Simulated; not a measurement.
**NbAs2: tests of the settings**

The task, for NbAs2: sweep the k-point mesh on the displaced cell.

Computed with an electronic-structure code (DFT PBE, scalar-relativistic, plane waves, PAW, unless a step's input says otherwise).

4 further runs of the same task are left out: 2 for a broken database entry, 1 that didn't finish, 1 set aside as unsound or not needed.

### Step 1. The structure to begin with

Symmetry: C2/m, No. 12, monoclinic system. The conventional cell has a = 9.368 Å, b = 3.396 Å, c = 7.799 Å, α = 90.00°, β = 119.42°, γ = 90.00°. Around Nb (site symmetry m) lie 8 As at 2.66 to 2.74 Å and 1 Nb at 3.04 Å. Around As (site symmetry m) lie 5 Nb at 2.70 to 2.74 Å. Around As (site symmetry m) lie 1 As at 2.44 Å and 3 Nb at 2.66 to 2.67 Å.

As a file:

```
Nb As
1.0
     4.68400   -1.69800    0.00000
     4.68400    1.69800    0.00000
    -3.83093    0.00000    6.79326
Nb As
2 4
Direct
  0.15740 0.15740 0.19650
  0.84260 0.84260 0.80350
  0.40590 0.40590 0.10840
  0.59410 0.59410 0.89160
  0.86000 0.86000 0.47200
  0.14000 0.14000 0.52800
```

The structure comes from the Crystallography Open Database; it is used as listed.

### Step 2. The base input

Contents of input.yaml:

```yaml
crystal:
  lattice:
    - [4.684, -1.698, 0.0]
    - [4.684, 1.698, 0.0]
    - [-3.83093, 0.0, 6.79326]
  atoms:
    - { symbol: Nb, position: [0.1574, 0.1574, 0.1965] }
    - { symbol: Nb, position: [0.8426, 0.8426, 0.8035] }
    - { symbol: As, position: [0.4059, 0.4059, 0.1084] }
    - { symbol: As, position: [0.5941, 0.5941, 0.8916] }
    - { symbol: As, position: [0.86, 0.86, 0.472] }
    - { symbol: As, position: [0.14, 0.14, 0.528] }
basis:
  ecutwfc: 420
kpoints:
  mp_grid: { grid: [12, 12, 6] }
hamiltonian:
  xc: pbe
scf:
  occupations: { method: gaussian, width: 0.1 }
output:
  forces: true
  stress: true
  eigenvalues: true
  populations: true
  write_density: true
  write_potential: true
  elf: true
  volumetric_format: npy
```

It was run beforehand and gave: -4755.3866 eV/atom at zero smearing, pressure 2.69 GPa, largest force 0.135 eV/Å, no gap on the mesh, in 8 SCF cycles and 1.7 min.

The runs on the displaced cell use a copy made earlier, with the atoms moved and the axes strained (about 1 %) at random, so that forces and shear stress do not vanish.

### Step 3. K-point mesh on the displaced cell: 1×1×1

Contents of input.yaml:

```yaml
crystal:
  lattice:
    - [4.6904780919, -1.6902117238, -0.0084887392]
    - [4.695043357, 1.7028051876, -0.0675254923]
    - [-3.8932173487, -0.1232453547, 6.7537859742]
  atoms:
    - { symbol: Nb, position: [0.1437236528, 0.1614383065, 0.1870232489] }
    - { symbol: Nb, position: [0.8489762329, 0.8431550356, 0.8027213081] }
    - { symbol: As, position: [0.4121773437, 0.409846369, 0.1068476083] }
    - { symbol: As, position: [0.6282814198, 0.5561060214, 0.8852728086] }
    - { symbol: As, position: [0.8581361756, 0.8673353887, 0.4669092009] }
    - { symbol: As, position: [0.1297012256, 0.1551916077, 0.5258517755] }
basis:
  ecutwfc: 420
kpoints:
  mp_grid: { grid: [1, 1, 1] }
hamiltonian:
  xc: pbe
scf:
  occupations: { method: gaussian, width: 0.1 }
output:
  forces: true
  stress: true
  eigenvalues: true
```

Started as:

```console
$ dft run input.yaml --threads 1 --pin off --max-ram 2560MiB --backend cpu --events-out ev --progress --plain --runs-dir out
```

Standard output, cut to the lines that bear on the results:

```text
Warning: RAYON_NUM_THREADS=1 ignored (pool sized by the plan → 1); use --threads N
[...]
Pseudopotentials: kind: paw
Pseudopotential: Nb, paw, valence charge 13, recommended cutoff 420 eV (normal), Nb.paw
Pseudopotential: As, paw, valence charge 15, recommended cutoff 420 eV (normal), As.paw
Functional definition: PBE
[...]
Crystal: 6 atoms, lattice volume = 107.003 Å³
Basis set: ecut = 420 eV, 2117 PW (Γ), exchange–correlation on 72×72×108 points (8 copies of the dense FFT grid, shifted against one another)
Bands: 52, of which v1, the nominal top of the filled ones, is band 43 counted from 1 (42 counted from 0)
Symmetry: 1 space group operations
Space group: P1 (ITA 1), of the structure as read, at distance tolerance 4.7e-5 Å
k-points: 1
[...]
SCF iter   1: F=—  HF=-28527.282299 eV  |F-HF|=—  |Δ(HF+E_count)|=         —  Δρ=4.50e-2  dr2=4.33e0  ethr=1.77e-3  ⟨swp⟩=5.0  Hψ=205  notcnv=0
[...]
SCF iter   9: F=-28526.311448 eV  HF=-28526.311448 eV  |F-HF|=4.45e-9  |Δ(HF+E_count)|=   1.64e-7  Δρ=5.65e-6  dr2=4.27e-8  ethr=1.16e-10  ⟨swp⟩=9.0  Hψ=205  notcnv=0
[...]
SCF converged after 9 iterations
Free energy (F): -28526.311448 eV
[...]
E sigma→0 (E₀):  -28526.311448 eV
Fermi energy:    15.436611 eV
[...]
--- Forces (eV/Å), atoms counted from 1 ---
  atom   1  Nb    -1.96576362    -1.31203342     1.24991215
  atom   2  Nb     2.04359637    -0.36323160    -1.26594204
  atom   3  As    -0.54057478     0.50853561    -1.56027179
  atom   4  As     0.60942682     1.67632447     1.70032539
  atom   5  As    -3.50801738     0.41618989    -0.96193293
  atom   6  As     3.36133523    -0.92581261     0.83790416
[...]
--- Stress (GPa, compression-positive) ---
       -3.424669       2.369851       5.657396
        2.369852      18.825015       7.101814
        5.657390       7.101813      17.574705
  P = ⅓ Tr σ = 10.9917 GPa (109.917 kbar)
--- Band table (eV) ---
[...]
```

Run time: 1.6 s. Hardware: 1 thread of Intel Xeon at 2.70GHz, shared host; peak memory 0.35 GiB.

This run gives -4754.3852 eV/atom at zero smearing, pressure 10.99 GPa, largest force 3.661 eV/Å and a gap of 0.96 eV on the mesh.

### Step 4. K-point mesh on the displaced cell set to 2×2×1

input.yaml: that of step 3 with these lines changed.

```diff
@@ -15,3 +15,3 @@
 kpoints:
-  mp_grid: { grid: [1, 1, 1] }
+  mp_grid: { grid: [2, 2, 1] }
 hamiltonian:
```

Started as:

```console
$ dft run input.yaml --threads 1 --pin off --max-ram 2560MiB --backend cpu --events-out ev --progress --plain --runs-dir out
```

Standard output, cut to the lines that bear on the results:

```text
Warning: RAYON_NUM_THREADS=1 ignored (pool sized by the plan → 1); use --threads N
[...]
[... 4 set-up lines as earlier in the session ...]
[...]
Crystal: 6 atoms, lattice volume = 107.003 Å³
Basis set: ecut = 420 eV, 2117 PW (Γ), exchange–correlation on 72×72×108 points (8 copies of the dense FFT grid, shifted against one another)
Bands: 52, of which v1, the nominal top of the filled ones, is band 43 counted from 1 (42 counted from 0)
[... 2 set-up lines as earlier in the session ...]
k-points: 4
[...]
SCF iter   1: F=—  HF=-28531.946536 eV  |F-HF|=—  |Δ(HF+E_count)|=         —  Δρ=1.08e-2  dr2=3.06e-1  ethr=1.77e-3  ⟨swp⟩=5.5  Hψ=739  notcnv=0
[...]
SCF iter   7: F=-28531.899821 eV  HF=-28531.899821 eV  |F-HF|=1.53e-8  |Δ(HF+E_count)|=   5.68e-7  Δρ=8.07e-6  dr2=8.74e-8  ethr=1.16e-10  ⟨swp⟩=5.2  Hψ=914  notcnv=0
[...]
SCF converged after 7 iterations
Free energy (F): -28531.899821 eV
[...]
E sigma→0 (E₀):  -28531.899813 eV
Entropy (-TS):   -0.000018 eV (-0.003 meV/atom)
Fermi energy:    15.217532 eV
[...]
--- Forces (eV/Å), atoms counted from 1 ---
  atom   1  Nb     0.57623107    -0.58147754    -0.33108169
  atom   2  Nb    -0.02472360    -0.29351471     0.48372693
  atom   3  As    -0.89358380     0.18239787     0.20254340
  atom   4  As     0.61733726     1.05726177    -0.11480248
  atom   5  As    -0.45425484     0.10923345     0.14640598
  atom   6  As     0.17899870    -0.47391675    -0.38678881
[...]
--- Stress (GPa, compression-positive) ---
        0.945465       1.795621       4.728837
        1.795620       4.890135       5.062571
        4.728836       5.062570       6.727884
  P = ⅓ Tr σ = 4.1878 GPa (41.878 kbar)
--- Band table (eV) ---
[...]
```

It took 1.9 s on 1 thread of Intel Xeon at 2.70GHz, shared host; peak memory 0.38 GiB.

Read-out: -4755.3166 eV/atom at zero smearing, pressure 4.19 GPa, largest force 1.230 eV/Å and a gap of 0.54 eV on the mesh.

### Step 5. K-point mesh on the displaced cell set to 4×4×2

input.yaml: that of step 4 with these lines changed.

```diff
@@ -15,3 +15,3 @@
 kpoints:
-  mp_grid: { grid: [2, 2, 1] }
+  mp_grid: { grid: [4, 4, 2] }
 hamiltonian:
```

Started as:

```console
$ dft run input.yaml --threads 1 --pin off --max-ram 2560MiB --backend cpu --events-out ev --progress --plain --runs-dir out
```

Standard output, cut to the lines that bear on the results:

```text
Warning: RAYON_NUM_THREADS=1 ignored (pool sized by the plan → 1); use --threads N
[...]
[... 4 set-up lines as earlier in the session ...]
[...]
Crystal: 6 atoms, lattice volume = 107.003 Å³
Basis set: ecut = 420 eV, 2117 PW (Γ), exchange–correlation on 72×72×108 points (8 copies of the dense FFT grid, shifted against one another)
Bands: 52, of which v1, the nominal top of the filled ones, is band 43 counted from 1 (42 counted from 0)
[... 2 set-up lines as earlier in the session ...]
k-points: 20 of 32 (time reversal used)
[...]
SCF iter   1: F=—  HF=-28532.073381 eV  |F-HF|=—  |Δ(HF+E_count)|=         —  Δρ=5.02e-3  dr2=1.47e-2  ethr=1.77e-3  ⟨swp⟩=5.8  Hψ=3803  notcnv=0
[...]
SCF iter   8: F=-28532.078077 eV  HF=-28532.078077 eV  |F-HF|=7.64e-9  |Δ(HF+E_count)|=   5.67e-8  Δρ=2.81e-6  dr2=1.27e-8  ethr=1.04e-10  ⟨swp⟩=4.0  Hψ=3561  notcnv=0
[...]
SCF converged after 8 iterations
Free energy (F): -28532.078077 eV
[...]
E sigma→0 (E₀):  -28532.076309 eV
Entropy (-TS):   -0.003535 eV (-0.589 meV/atom)
Fermi energy:    14.882391 eV
[...]
--- Forces (eV/Å), atoms counted from 1 ---
  atom   1  Nb     0.85659034    -0.76301653     0.79825679
  atom   2  Nb    -0.37400272    -0.13201560    -0.51159634
  atom   3  As    -0.74869317     0.24254757     0.03359847
  atom   4  As     0.49211779     0.96411221    -0.04386018
  atom   5  As    -0.47850634     0.12721096     0.08594254
  atom   6  As     0.25249033    -0.43883910    -0.36233352
[...]
--- Stress (GPa, compression-positive) ---
        3.761779       1.705834       2.382113
        1.705834       4.974832       4.525992
        2.382113       4.525992       6.901125
  P = ⅓ Tr σ = 5.2126 GPa (52.126 kbar)
--- Band table (eV; the first three rows and the last of 20) ---
[...]
```

Run time: 10 s. Hardware: 1 thread of Intel Xeon at 2.70GHz, shared host; peak memory 0.41 GiB.

Read-out: -4755.3461 eV/atom at zero smearing, pressure 5.21 GPa, largest force 1.398 eV/Å and a gap of 0.07 eV on the mesh.

### Step 6. K-point mesh on the displaced cell: 6×6×4

input.yaml: that of step 5 with these lines changed.

```diff
@@ -15,3 +15,3 @@
 kpoints:
-  mp_grid: { grid: [4, 4, 2] }
+  mp_grid: { grid: [6, 6, 4] }
 hamiltonian:
```

Started as:

```console
$ dft run input.yaml --threads 1 --pin off --max-ram 2560MiB --backend cpu --events-out ev --progress --plain --runs-dir out
```

Standard output, cut to the lines that bear on the results:

```text
Warning: RAYON_NUM_THREADS=1 ignored (pool sized by the plan → 1); use --threads N
[...]
[... 4 set-up lines as earlier in the session ...]
[...]
Crystal: 6 atoms, lattice volume = 107.003 Å³
Basis set: ecut = 420 eV, 2117 PW (Γ), exchange–correlation on 72×72×108 points (8 copies of the dense FFT grid, shifted against one another)
Bands: 52, of which v1, the nominal top of the filled ones, is band 43 counted from 1 (42 counted from 0)
[... 2 set-up lines as earlier in the session ...]
k-points: 76 of 144 (time reversal used)
[...]
SCF iter   1: F=—  HF=-28532.091176 eV  |F-HF|=—  |Δ(HF+E_count)|=         —  Δρ=4.92e-3  dr2=1.28e-2  ethr=1.77e-3  ⟨swp⟩=6.0  Hψ=14513  notcnv=0
[...]
SCF iter   8: F=-28532.096306 eV  HF=-28532.096306 eV  |F-HF|=1.10e-8  |Δ(HF+E_count)|=   9.10e-8  Δρ=3.71e-6  dr2=2.18e-8  ethr=1.16e-10  ⟨swp⟩=8.1  Hψ=16450  notcnv=0
[...]
SCF converged after 8 iterations
Free energy (F): -28532.096306 eV
[...]
E sigma→0 (E₀):  -28532.094615 eV
Entropy (-TS):   -0.003383 eV (-0.564 meV/atom)
Fermi energy:    14.804007 eV
[...]
--- Forces (eV/Å), atoms counted from 1 ---
  atom   1  Nb     0.96441385    -0.76676882     0.81784800
  atom   2  Nb    -0.47639901    -0.12043509    -0.51971036
  atom   3  As    -0.76698443     0.24575528    -0.02795448
  atom   4  As     0.50868440     0.93708214     0.00588219
  atom   5  As    -0.44667295     0.12132339     0.02133951
  atom   6  As     0.21695285    -0.41696236    -0.29739319
[...]
--- Stress (GPa, compression-positive) ---
        4.345854       1.610400       2.357979
        1.610400       4.707882       4.413157
        2.357978       4.413157       6.376612
  P = ⅓ Tr σ = 5.1434 GPa (51.434 kbar)
--- Band table (eV; the first three rows and the last of 76) ---
[...]
```

It took 35 s on 1 thread of Intel Xeon at 2.70GHz, shared host; peak memory 0.58 GiB.

Result: -4755.3491 eV/atom at zero smearing, pressure 5.14 GPa, largest force 1.479 eV/Å and no gap on the mesh.

### Step 7. The sweep of the k-point mesh on the displaced cell side by side

ΔE: energy per atom at zero smearing, less that of the run at 10×10×4. Pressure is positive in compression.

```csv
mesh,ΔE (meV/atom),pressure (GPa),largest change of a force component (eV/Å),gap on the mesh (eV),irreducible points,SCF cycles,CPU time
1×1×1,964,10.99,3.157,0.960,1,9,1.5 s
2×2×1,32.4,4.19,1.140,0.543,4,7,1.9 s
4×4×2,2.96,5.21,0.132,0.071,20,8,10 s
6×6×4,-0.09,5.14,0.024,none,76,8,35 s
10×10×4,0.00,5.15,0.000,none,204,8,89 s
```

Times: CPU seconds on a shared machine, a rough guide.

### Step 8. What came out

| quantity | value |
| --- | --- |
| k-point mesh on the displaced cell: within 10 and 1 meV/atom of 10×10×4 from | 4×4×2; 6×6×4 |

In the sweep of the k-point mesh on the displaced cell, 6×6×4 already comes within 1 meV/atom of the reference, and so do all later runs, at about 0.39 of the reference's time. That is measured against the best run here, which may itself be short of the limit. The gaps on the coarsest meshes are artefacts of sampling: the crystal is a metal on the dense ones. The error changes sign along the series, since a k mesh isn't variational, and a metal needs dense meshes to resolve its Fermi surface. Forces come within 0.01 eV/Å only at the reference itself.
